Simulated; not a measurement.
# A SiC(100) slab cut from the F-43m phase: a line through an energy map

One line of a two-coordinate grid on a SiC(100) slab cut from the F-43m phase (18 atoms in the cell): height of C13 above its place in the flat dimer is varied, at height of C14 above its place in the flat dimer = 0.278 Å.

The COD entry's cell or inner coordinates are ideal or old and differ from later refinements, so a difference from it is no clean test against experiment.

Computed with an electronic-structure code (DFT PBEsol, scalar-relativistic, plane waves, PAW, unless a step's input says otherwise).

3 further runs of the same task are left out: 3 set aside as unsound or not needed.

## Step 1: The structure to begin with

It takes space group Pm (No. 6, monoclinic). Conventional cell: a = 6.161 Å, b = 3.081 Å, c = 20.037 Å, α = 90.00°, β = 90.00°, γ = 90.00°. C (site symmetry m) has 2 H at 1.09 Å as nearest neighbours. Si (site symmetry m) has 4 C at 1.89 Å as nearest neighbours. C (site symmetry m) is surrounded by 4 Si at 1.81 to 1.89 Å. Around C (site symmetry m) lie 4 Si at 1.84 to 1.96 Å. Around Si (site symmetry m) lie 4 C at 1.81 to 1.84 Å. Si (site symmetry m) is surrounded by 4 C at 1.89 to 1.96 Å. Only part of the 16 independent sites is listed.

As a file:

```
CELL_PARAMETERS angstrom
6.16124 0.00000 0.00000
0.00000 3.08062 0.00000
0.00000 0.00000 20.03739
ATOMIC_POSITIONS crystal
C 0.50000 0.50000 0.23219
C 0.00000 0.50000 0.23219
Si 0.25000 0.50000 0.28654
Si 0.75000 0.50000 0.28654
C 0.75000 0.00000 0.34090
C 0.25000 0.00000 0.34090
Si 0.50278 0.00000 0.38952
Si 0.99319 0.00000 0.39844
C 0.98760 0.50000 0.45746
C 0.50974 0.50000 0.43756
Si 0.71132 0.50000 0.51003
Si 0.26585 0.50000 0.49487
C 0.39142 0.00000 0.52529
C 0.60251 0.00000 0.56067
H 0.50000 0.22490 0.19836
H 0.50000 0.77510 0.19836
H 0.00000 0.77473 0.19824
H 0.00000 0.22527 0.19824
```

This is the geometry of the first run shown, built on a cell relaxed beforehand with the same method.

## Step 2: Plan of the line

Atoms count from 1 in the order of the input.

Two atoms of the surface dimers are held at set heights.

The axes are (1) height of C13 above its place in the flat dimer: 7 values from −0.431 to 0.417 Å; (2) height of C14 above its place in the flat dimer: 7 values from −0.431 to 0.417 Å.

Relaxed at each point: all atoms of the upper layers, but for the two heights. Points are written as (first, second).

## Step 3: Point (−0.431 Å, 0.278 Å)

File input.yaml:

```yaml
crystal:
  lattice:
    - [6.1612406585, 0.0, 0.0]
    - [0.0, 3.0806203293, 0.0]
    - [0.0, 0.0, 20.0373883794]
  atoms:
    - { symbol: C, position: [0.5, 0.5, 0.2321862369] }
    - { symbol: C, position: [0.0, 0.5, 0.2321862369] }
    - { symbol: Si, position: [0.25, 0.5, 0.2865428098] }
    - { symbol: Si, position: [0.75, 0.5, 0.2865428098] }
    - { symbol: C, position: [0.75, 0.0, 0.3408993827] }
    - { symbol: C, position: [0.25, 0.0, 0.3408993827] }
    - { symbol: Si, position: [0.50277983, 0.0, 0.3895167191] }
    - { symbol: Si, position: [-0.0068120521, 0.0, 0.3984380394] }
    - { symbol: C, position: [-0.0123997394, 0.5, 0.4574562128] }
    - { symbol: C, position: [0.5097376589, 0.5, 0.4375640556] }
    - { symbol: Si, position: [0.7113211593, 0.5, 0.5100335368] }
    - { symbol: Si, position: [0.2658545547, 0.5, 0.4948702421] }
    - { symbol: C, position: [0.3914186547, 0.0, 0.5252857264] }
    - { symbol: C, position: [0.6025130175, 0.0, 0.5606695792] }
    - { symbol: H, position: [0.5, 0.2248963861, 0.1983620084] }
    - { symbol: H, position: [0.5, 0.7751036139, 0.1983620084] }
    - { symbol: H, position: [0.0, 0.7747262802, 0.1982371399] }
    - { symbol: H, position: [0.0, 0.2252737198, 0.1982371399] }
basis:
  ecutwfc: 420
kpoints:
  mp_grid: { grid: [4, 8, 1] }
hamiltonian:
  xc: pbesol
scf:
  occupations: { method: gaussian, width: 0.05 }
output:
  forces: true
  eigenvalues: true
relax:
  adjacent_minimum: "off"
  f_tol: 0.03
  max_steps: 30
  constraints:
    - { sites: [0, 1, 2, 3, 4, 5, 14, 15, 16, 17] }
    - { sites: [12, 13], fix: z }
efield:
  axis: 3
  dipole_correction: true
  ramp_width: 0.04
```

On the command line:

```bash
> dft run input.yaml --threads 4 --pin off --max-ram 12288MiB --backend cpu --events-out ev --progress --plain --runs-dir out
```

Output:

```text
Warning: RAYON_NUM_THREADS=4 ignored (pool sized by the plan → 4); use --threads N
Engine: dft, aarch64-unknown-linux-gnu
Pseudopotentials: kind: paw
Pseudopotential: C, paw, valence charge 4, recommended cutoff 420 eV (normal), C.paw
Pseudopotential: Si, paw, valence charge 4, recommended cutoff 420 eV (normal), Si.paw
Pseudopotential: H, paw, valence charge 1, recommended cutoff 420 eV (normal), H.paw
Functional definition: PBEsol
  exchange = pbesol_x
  correlation = pbesol_c
Crystal: 18 atoms, lattice volume = 380.319 Å³
Basis set: ecut = 420 eV, 7437 PW (Γ), exchange–correlation on 90×48×270 points (8 copies of the dense FFT grid, shifted against one another)
Bands: 48, of which v1, the nominal top of the filled ones, is band 30 counted from 1 (29 counted from 0)
Symmetry: 2 space group operations
Space group: Pm (ITA 6), of the structure as read, at distance tolerance 7.2e-5 Å
k-points: 15 of 32 (time reversal used)
Non-local potential: C, projectors of the file, l = 0: 2, l = 1: 2, l = 2: 1
Non-local potential: Si, projectors of the file, l = 0: 2, l = 1: 2, l = 2: 2
Non-local potential: H, projectors of the file, l = 0: 2, l = 1: 1
PAW form: soft (Blöchl's): semilocal exchange-correlation on the pseudo side does not see the compensation charge
PAW frozen core: C, regenerated for the run's functional, and the local potential with it (the file was generated under x = pbe(κ = 0.804, μ = 0.2195149727645171), c = pbe(β = 0.06672455060314922))
PAW frozen core: Si, regenerated for the run's functional, and the local potential with it (the file was generated under x = pbe(κ = 0.804, μ = 0.2195149727645171), c = pbe(β = 0.06672455060314922))
PAW one-centre angular grid: C, 110 points (default); XC on 64 Gauss nodes
PAW one-centre angular grid: Si, 110 points (default); XC on 64 Gauss nodes
PAW one-centre angular grid: H, 110 points (default); XC on 64 Gauss nodes
Initial density: superposition of atomic densities (neutral atoms: chi_scale 0, normalization atom), corrected by the library's trained network
Initial wavefunctions: pseudopotential atomic-orbital guess
Functional: x = pbesol(κ = 0.804, μ = 0.12345679012345678), c = pbesol(β = 0.046)
SCF iter   1: F=—  HF=-5762.601233 eV  |F-HF|=—  |Δ(HF+E_count)|=         —  Δρ=6.32e-3  dr2=3.36e-1  ethr=1.77e-3  p=-0.289 e·Å  D=-1.37e-1 V/Å  ΔV_dip=2.75 eV  dr2_dipole=1.02e-1  V_vac-E_F(+/−)=5.19/2.44 eV  ⟨swp⟩=8.5  Hψ=4394  notcnv=0  defer=112
efield: sawtooth ramp at fractional position 0.8595 (placed from the atoms, in the widest stretch of the axis that holds none; the zero of the levels goes with the place), width 0.0400; the density the first Hamiltonian is built on has a dipole p = -0.289 e·Å; the dipole correction subtracts the counter field D = -1.37e-1 V/Å, which shifts the + side's vacuum level by +2.75 eV against the − side's; the planar-averaged density in the ramp window peaks in size at 1.0e-4 e/Å³
preconditioner: auto → LDOS  [metal: Δε(μ)=0.036 eV  Ē_g=11.688 eV  σ=0.050 eV  W_gap=0.39  n_scr=34 (ndim 8)  ℏωp=14.7 eV  f_vac=0.523  D(μ)=2.63/eV (n_scr^D=12)  β→1.0]
SCF iter   2: F=—  HF=-5762.638257 eV  |F-HF|=—  |Δ(HF+E_count)|=   3.70e-2  Δρ=7.04e-3  dr2=4.76e-1  ethr=5.59e-4  p=-0.134 e·Å  D=-6.36e-2 V/Å  ΔV_dip=1.27 eV  dr2_dipole=3.43e-2  V_vac-E_F(+/−)=5.10/3.83 eV  ⟨swp⟩=3.5  Hψ=1419  notcnv=0  defer=181
SCF iter   3: F=—  HF=-5762.534385 eV  |F-HF|=—  |Δ(HF+E_count)|=   1.04e-1  Δρ=1.86e-3  dr2=2.74e-2  ethr=5.59e-4  p=-0.219 e·Å  D=-1.04e-1 V/Å  ΔV_dip=2.09 eV  dr2_dipole=1.39e-3  V_vac-E_F(+/−)=5.12/3.03 eV  ⟨swp⟩=3.2  Hψ=1155  notcnv=0  defer=176
SCF iter   4: F=—  HF=-5762.531304 eV  |F-HF|=—  |Δ(HF+E_count)|=   3.08e-3  Δρ=1.13e-3  dr2=1.15e-2  ethr=4.57e-5  p=-0.207 e·Å  D=-9.87e-2 V/Å  ΔV_dip=1.98 eV  dr2_dipole=1.66e-4  V_vac-E_F(+/−)=5.11/3.14 eV  ⟨swp⟩=2.7  Hψ=1235  notcnv=0  defer=175
SCF iter   5: F=—  HF=-5762.529377 eV  |F-HF|=—  |Δ(HF+E_count)|=   1.93e-3  Δρ=5.44e-4  dr2=2.05e-3  ethr=1.92e-5  p=-0.211 e·Å  D=-1.00e-1 V/Å  ΔV_dip=2.01 eV  dr2_dipole=9.11e-5  V_vac-E_F(+/−)=5.09/3.09 eV  ⟨swp⟩=2.2  Hψ=972  notcnv=0  defer=175
SCF iter   6: F=—  HF=-5762.529172 eV  |F-HF|=—  |Δ(HF+E_count)|=   2.05e-4  Δρ=1.89e-4  dr2=2.62e-4  ethr=3.42e-6  p=-0.204 e·Å  D=-9.72e-2 V/Å  ΔV_dip=1.95 eV  dr2_dipole=1.32e-5  V_vac-E_F(+/−)=5.09/3.14 eV  ⟨swp⟩=2.2  Hψ=959  notcnv=0  defer=176
SCF iter   7: F=—  HF=-5762.529163 eV  |F-HF|=—  |Δ(HF+E_count)|=   8.25e-6  Δρ=8.36e-5  dr2=5.00e-5  ethr=4.36e-7  p=-0.206 e·Å  D=-9.78e-2 V/Å  ΔV_dip=1.96 eV  dr2_dipole=7.34e-9  V_vac-E_F(+/−)=5.09/3.13 eV  ⟨swp⟩=2.2  Hψ=1015  notcnv=0  defer=176
SCF iter   8: F=-5762.529155 eV  HF=-5762.529161 eV  |F-HF|=6.14e-6  |Δ(HF+E_count)|=   2.72e-6  Δρ=3.80e-5  dr2=1.21e-5  ethr=3.75e-8  p=-0.205 e·Å  D=-9.76e-2 V/Å  ΔV_dip=1.96 eV  dr2_dipole=2.24e-7  V_vac-E_F(+/−)=5.09/3.13 eV  ⟨swp⟩=23.2  Hψ=5748  notcnv=0
SCF 1 converged in 8 iterations: F = -5762.529155 eV  dr2 = 1.21e-5
relax step   1: F+E_penalty+E_count = -5762.52915461 eV  Δ(F+E_penalty+E_count) = +0.000e0 eV  max|allowed force component| = 1.010e0 eV/Å  Δτ_max = 0.0000 Å  (8 SCF iters, dr2 threshold 2.25e-5 eV, accepted)
[... 12 lines left out ...]
relax step   2: F+E_penalty+E_count = -5762.57259922 eV  Δ(F+E_penalty+E_count) = -4.344e-2 eV  max|allowed force component| = 5.163e-1 eV/Å  Δτ_max = 0.0414 Å  (6 SCF iters, dr2 threshold 6.38e-5 eV, accepted)
[... 9 lines left out ...]
relax step   3: F+E_penalty+E_count = -5762.58764246 eV  Δ(F+E_penalty+E_count) = -1.504e-2 eV  max|allowed force component| = 1.211e-1 eV/Å  Δτ_max = 0.0492 Å  (6 SCF iters, dr2 threshold 1.67e-5 eV, accepted)
[... 9 lines left out ...]
relax step   4: F+E_penalty+E_count = -5762.58859791 eV  Δ(F+E_penalty+E_count) = -9.555e-4 eV  max|allowed force component| = 2.714e-2 eV/Å  Δτ_max = 0.0088 Å  (6 SCF iters, dr2 threshold 9.16e-7 eV, accepted)
[... 7 lines left out ...]
relax step   5: F+E_penalty+E_count = -5762.58859804 eV  Δ(F+E_penalty+E_count) = -1.256e-7 eV  max|allowed force component| = 2.713e-2 eV/Å  Δτ_max = 0.0000 Å  (3 SCF iters, accepted)
SCF converged after 3 iterations
Free energy (F): -5762.588598 eV
Harris-Foulkes:  -5762.588598 eV  (|F-HF|=3.74e-8)
Internal energy: -5762.587143 eV  (E = F + TS)
E sigma→0 (E₀):  -5762.587870 eV
Entropy (-TS):   -0.001455 eV (-0.081 meV/atom)
Fermi energy:    1.428463 eV
Dipole field:    D = -0.087358 V/Å  (p = -0.183607 e·Å, saw-weighted, corrected)
Work function:   Φ+ = 4.9920 eV   Φ− = 3.2419 eV
Levels:          The Fermi level and band energies are counted from a zero that moves with the ramp; work functions are not
--- Per-component energies (eV) ---
  E_band       = -342.800923
  E_kinetic    = 1043.928063
  E_local      = -21767.490447  (includes V_loc(G=0)·N_el)
  E_nonlocal   = 376.091446
  E_hartree    = 10446.182137
  E_xc         = -756.296910
  E_vxc        = -816.350221  (∫ρ·V_xc dr)
  E_paw        = -3758.431944  (= ΣΔE_a)
  E_vpaw       = -71.427066  (= ΣTr[D̂ρ^β])
  E_aug_tail   = -0.005215  (compensation charges beyond the density's cutoff)
  E_efield     = 0.008020  (sawtooth field / dipole correction)
  E_vefield    = 0.072869  (∫n·V_field dr)
  E_ewald      = 8653.069538
  E_core_change = 0.358168  (= ΣΔE_core)
  E_smearing   = -0.001455  (= −TS)
  E_closure    = -0.000000  (closes the sum)
  Σ components = -5762.588598   (vs F -5762.588598, Δ=0.00e0)
--- Forces (eV/Å), atoms counted from 1 ---
  atom   1  C      0.00481425     0.00000000     0.72209984
  atom   2  C     -0.00044833     0.00000000     0.51143128
  atom   3  Si    -0.51599536     0.00000000    -0.54619978
  atom   4  Si     0.51079225     0.00000000    -0.61424716
  atom   5  C      1.08008386     0.00000000    -0.99686337
  atom   6  C     -1.09829664     0.00000000     0.14585089
  atom   7  Si     0.01290780     0.00000000    -0.00417726
  atom   8  Si    -0.01272906     0.00000000    -0.01394497
  atom   9  C      0.00826236     0.00000000     0.01370046
  atom  10  C      0.01126354     0.00000000     0.00539035
  atom  11  Si    -0.01033249     0.00000000    -0.02712806
  atom  12  Si     0.00730167     0.00000000     0.00154175
  atom  13  C      0.00021892     0.00000000     4.61254578
  atom  14  C     -0.00291473     0.00000000    -3.80645404
  atom  15  H     -0.00273942    -0.00068586     0.00001573
  atom  16  H     -0.00273942     0.00068586     0.00001573
  atom  17  H      0.00525506     0.00125481    -0.00190443
  atom  18  H      0.00525506    -0.00125481    -0.00190443
  max |Σ_I F_I| component: 2.32e-4 eV/Å
--- Band table (eV; the first three rows and the last of 15) ---
  k-point 0: bands = ["-15.5000", "-14.3849", "-13.0009", "-12.1261", "-11.9139", "-11.8475", "-11.0682", "-9.9134", "-7.5736", "-6.9667", "-6.8069", "-5.1428", "-5.0232", "-4.5150", "-3.6658", "-3.2635", "-2.9524", "-2.6345", "-2.3231", "-2.1761", "-2.0163", "-1.8002", "-1.3930", "-1.0660", "-0.8792", "-0.8390", "-0.3138", "-0.1942", "0.0083", "1.2692", "1.7584", "2.6384", "3.8876", "4.1629", "4.6010", "5.0292", "5.2966", "5.6497", "5.7688", "6.0850", "6.2219", "6.3890", "6.7828", "6.9642", "7.0481", "7.3711", "7.5397", "7.6903"]
[... 3 lines left out ...]
--- Relaxed structure (5 steps of the walk, 5 accepted, 0 SCFs on fresh bases) ---
  F+E_penalty+E_count = -5762.58859804 eV   max|allowed force component| = 2.713e-2 eV/Å
  atoms:
    - { symbol: C, position: [0.5, 0.49999999999999994, 0.23218623689999998] }
    - { symbol: C, position: [0.0, 0.49999999999999994, 0.23218623689999998] }
    - { symbol: Si, position: [0.25, 0.49999999999999994, 0.28654280979999996] }
    - { symbol: Si, position: [0.75, 0.49999999999999994, 0.28654280979999996] }
    - { symbol: C, position: [0.75, 0.0, 0.3408993826999999] }
    - { symbol: C, position: [0.25, 0.0, 0.3408993826999999] }
    - { symbol: Si, position: [0.5032851268292052, 0.0, 0.39023622072441394] }
    - { symbol: Si, position: [-0.008471231577688037, 0.0, 0.3993025896697779] }
    - { symbol: C, position: [-0.015606553710375759, 0.49999999999999994, 0.4586774980264755] }
    - { symbol: C, position: [0.5110536116050022, 0.49999999999999994, 0.4390432842449117] }
    - { symbol: Si, position: [0.7064301079294151, 0.49999999999999994, 0.5141035951366554] }
    - { symbol: Si, position: [0.26336449798657585, 0.49999999999999994, 0.4950419460522912] }
    - { symbol: C, position: [0.39131210301137037, 0.0, 0.5252857263999999] }
    - { symbol: C, position: [0.5956768634267299, 0.0, 0.5606695792] }
    - { symbol: H, position: [0.5, 0.2248963861, 0.19836200839999998] }
    - { symbol: H, position: [0.5, 0.7751036139, 0.19836200839999998] }
    - { symbol: H, position: [0.0, 0.7747262801999999, 0.19823713989999997] }
    - { symbol: H, position: [0.0, 0.22527371979999997, 0.19823713989999997] }
```

Run time: 33 s. Hardware: 4 threads of Arm Neoverse V2, shared host; peak memory 0.84 GiB.

The steps of the relaxation:

| step | E - E(step 1) (eV/cell) | largest force component (eV/Å) |
| --- | --- | --- |
| 1 | 0.0000 | 1.0101 |
| 2 | -0.0434 | 0.5163 |
| 3 | -0.0585 | 0.1211 |
| 4 | -0.0594 | 0.0271 |
| 5 | -0.0594 | 0.0271 |

Step 1 is the start.

The cell repeats along c, and a dipole correction in the vacuum removes the field between the copies.

Atoms 1, 2, 3, 4, 5, 6, 15, 16, 17, 18 (counted from 1; the input counts from 0) are held at their places.

Read from this run: work function 4.99 eV (top face), 3.24 eV (bottom face); dipole along +c -0.184 e·Å per cell.

## Step 4: The run at (−0.292 Å, 0.278 Å)

input.yaml: that of step 3 with these lines changed.

```diff
@@ -12,10 +12,10 @@
     - { symbol: C, position: [0.25, 0.0, 0.3408993827] }
-    - { symbol: Si, position: [0.50277983, 0.0, 0.3895167191] }
-    - { symbol: Si, position: [-0.0068120521, 0.0, 0.3984380394] }
-    - { symbol: C, position: [-0.0123997394, 0.5, 0.4574562128] }
-    - { symbol: C, position: [0.5097376589, 0.5, 0.4375640556] }
-    - { symbol: Si, position: [0.7113211593, 0.5, 0.5100335368] }
-    - { symbol: Si, position: [0.2658545547, 0.5, 0.4948702421] }
-    - { symbol: C, position: [0.3914186547, 0.0, 0.5252857264] }
-    - { symbol: C, position: [0.6025130175, 0.0, 0.5606695792] }
+    - { symbol: Si, position: [0.502078363, 0.0, 0.3904615176] }
+    - { symbol: Si, position: [-0.0050830547, 0.0, 0.3989505798] }
+    - { symbol: C, position: [-0.0094682638, 0.5, 0.4585858337] }
+    - { symbol: C, position: [0.5069179876, 0.5, 0.4392204021] }
+    - { symbol: Si, position: [0.7145058482, 0.5, 0.5097384165] }
+    - { symbol: Si, position: [0.2683634935, 0.5, 0.4981814087] }
+    - { symbol: C, position: [0.3894670516, 0.0, 0.5322227582] }
+    - { symbol: C, position: [0.6058163205, 0.0, 0.5606695792] }
     - { symbol: H, position: [0.5, 0.2248963861, 0.1983620084] }
```

On the command line:

```bash
> dft run input.yaml --threads 4 --pin off --max-ram 12288MiB --backend cpu --events-out ev --progress --plain --runs-dir out
```

Output:

```text
[... 82 lines left out ...]
SCF 5 converged in 6 iterations: F = -5763.147676 eV  dr2 = 8.82e-8
relax step   5: F+E_penalty+E_count = -5763.14767649 eV  Δ(F+E_penalty+E_count) = -9.074e-5 eV  max|allowed force component| = 8.286e-3 eV/Å  Δτ_max = 0.0045 Å  (6 SCF iters, accepted)
SCF converged after 6 iterations
Free energy (F): -5763.147676 eV
Harris-Foulkes:  -5763.147676 eV  (|F-HF|=4.86e-8)
Internal energy: -5763.146629 eV  (E = F + TS)
E sigma→0 (E₀):  -5763.147153 eV
Entropy (-TS):   -0.001048 eV (-0.058 meV/atom)
Fermi energy:    1.487366 eV
Dipole field:    D = -0.083214 V/Å  (p = -0.174896 e·Å, saw-weighted, corrected)
Work function:   Φ+ = 4.8780 eV   Φ− = 3.2109 eV
Levels:          The Fermi level and band energies are counted from a zero that moves with the ramp; work functions are not
--- Per-component energies (eV) ---
  E_band       = -340.962650
  E_kinetic    = 1042.347745
  E_local      = -21544.762395  (includes V_loc(G=0)·N_el)
  E_nonlocal   = 375.483857
  E_hartree    = 10336.361325
  E_xc         = -755.615896
  E_vxc        = -815.484919  (∫ρ·V_xc dr)
  E_paw        = -3758.413294  (= ΣΔE_a)
  E_vpaw       = -71.442078  (= ΣTr[D̂ρ^β])
  E_aug_tail   = -0.005213  (compensation charges beyond the density's cutoff)
  E_efield     = 0.007277  (sawtooth field / dipole correction)
  E_vefield    = 0.166503  (∫n·V_field dr)
  E_ewald      = 8541.091798
  E_core_change = 0.358168  (= ΣΔE_core)
  E_smearing   = -0.001048  (= −TS)
  E_closure    = 0.000000  (closes the sum)
  Σ components = -5763.147676   (vs F -5763.147676, Δ=0.00e0)
--- Forces (eV/Å), atoms counted from 1 ---
  atom   1  C      0.00414319     0.00000000     0.72214234
  atom   2  C     -0.00110907     0.00000000     0.51995188
  atom   3  Si    -0.49172946     0.00000000    -0.50718907
  atom   4  Si     0.48905413     0.00000000    -0.56699124
  atom   5  C      0.98537427     0.00000000    -0.60618436
  atom   6  C     -0.98607648     0.00000000     0.26501364
  atom   7  Si     0.00160509     0.00000000    -0.00044172
  atom   8  Si     0.00128940     0.00000000     0.00002671
  atom   9  C      0.00239973     0.00000000    -0.00282548
  atom  10  C     -0.00502520     0.00000000     0.00342271
  atom  11  Si     0.00426871     0.00000000    -0.00286221
  atom  12  Si     0.00108143     0.00000000     0.00035583
  atom  13  C     -0.00828607     0.00000000     3.42187107
  atom  14  C     -0.00068181     0.00000000    -3.24308719
  atom  15  H     -0.00172988    -0.00037082    -0.00071132
  atom  16  H     -0.00172988     0.00037082    -0.00071132
  atom  17  H      0.00366907     0.00050842    -0.00095919
  atom  18  H      0.00366907    -0.00050842    -0.00095919
  max |Σ_I F_I| component: 1.86e-4 eV/Å
--- Band table (eV; the first three rows and the last of 15) ---
  k-point 0: bands = ["-15.3788", "-14.3394", "-12.9667", "-12.0828", "-11.8339", "-11.7752", "-11.0439", "-9.8786", "-7.5201", "-6.9779", "-6.8061", "-5.1973", "-5.0302", "-4.5381", "-3.4894", "-3.2660", "-2.9128", "-2.5554", "-2.3517", "-2.1459", "-2.0020", "-1.7484", "-1.3690", "-1.0943", "-0.8241", "-0.7353", "-0.3082", "-0.2031", "-0.0013", "1.3381", "1.9350", "2.6360", "3.9688", "4.2052", "4.6747", "5.0306", "5.3977", "5.6217", "5.7917", "6.1168", "6.1936", "6.3676", "6.7892", "6.8362", "7.0632", "7.3739", "7.5914", "7.6892"]
[... 3 lines left out ...]
--- Relaxed structure (5 steps of the walk, 5 accepted, 0 SCFs on fresh bases) ---
  F+E_penalty+E_count = -5763.14767649 eV   max|allowed force component| = 8.286e-3 eV/Å
  atoms:
    - { symbol: C, position: [0.5, 0.49999999999999994, 0.23218623689999998] }
    - { symbol: C, position: [0.0, 0.49999999999999994, 0.23218623689999998] }
    - { symbol: Si, position: [0.25, 0.49999999999999994, 0.28654280979999996] }
    - { symbol: Si, position: [0.75, 0.49999999999999994, 0.28654280979999996] }
    - { symbol: C, position: [0.75, 0.0, 0.3408993826999999] }
    - { symbol: C, position: [0.25, 0.0, 0.3408993826999999] }
    - { symbol: Si, position: [0.5027715078326367, 0.0, 0.3912046787892196] }
    - { symbol: Si, position: [-0.006742018669905495, 0.0, 0.3998278779134029] }
    - { symbol: C, position: [-0.012030548121178436, 0.49999999999999994, 0.4599124716689823] }
    - { symbol: C, position: [0.5089214630129745, 0.49999999999999994, 0.44073721347326805] }
    - { symbol: Si, position: [0.7102356037934503, 0.49999999999999994, 0.513929897676113] }
    - { symbol: Si, position: [0.2667440356766563, 0.49999999999999994, 0.49852198936815695] }
    - { symbol: C, position: [0.39048192809502535, 0.0, 0.5322227582] }
    - { symbol: C, position: [0.6015749218230584, 0.0, 0.5606695792] }
    - { symbol: H, position: [0.5, 0.2248963861, 0.19836200839999998] }
    - { symbol: H, position: [0.5, 0.7751036139, 0.19836200839999998] }
    - { symbol: H, position: [0.0, 0.7747262801999999, 0.19823713989999997] }
    - { symbol: H, position: [0.0, 0.22527371979999997, 0.19823713989999997] }
```

Run time: 34 s. Hardware: 4 threads of Arm Neoverse V2, shared host; peak memory 0.84 GiB.

The relaxation lowered the energy by 0.057 eV over 5 steps; the largest move was 0.09 Å.

From the log: work function 4.88 eV (top face), 3.21 eV (bottom face); dipole along +c -0.175 e·Å per cell.

(Continued in part 2 of 4.)
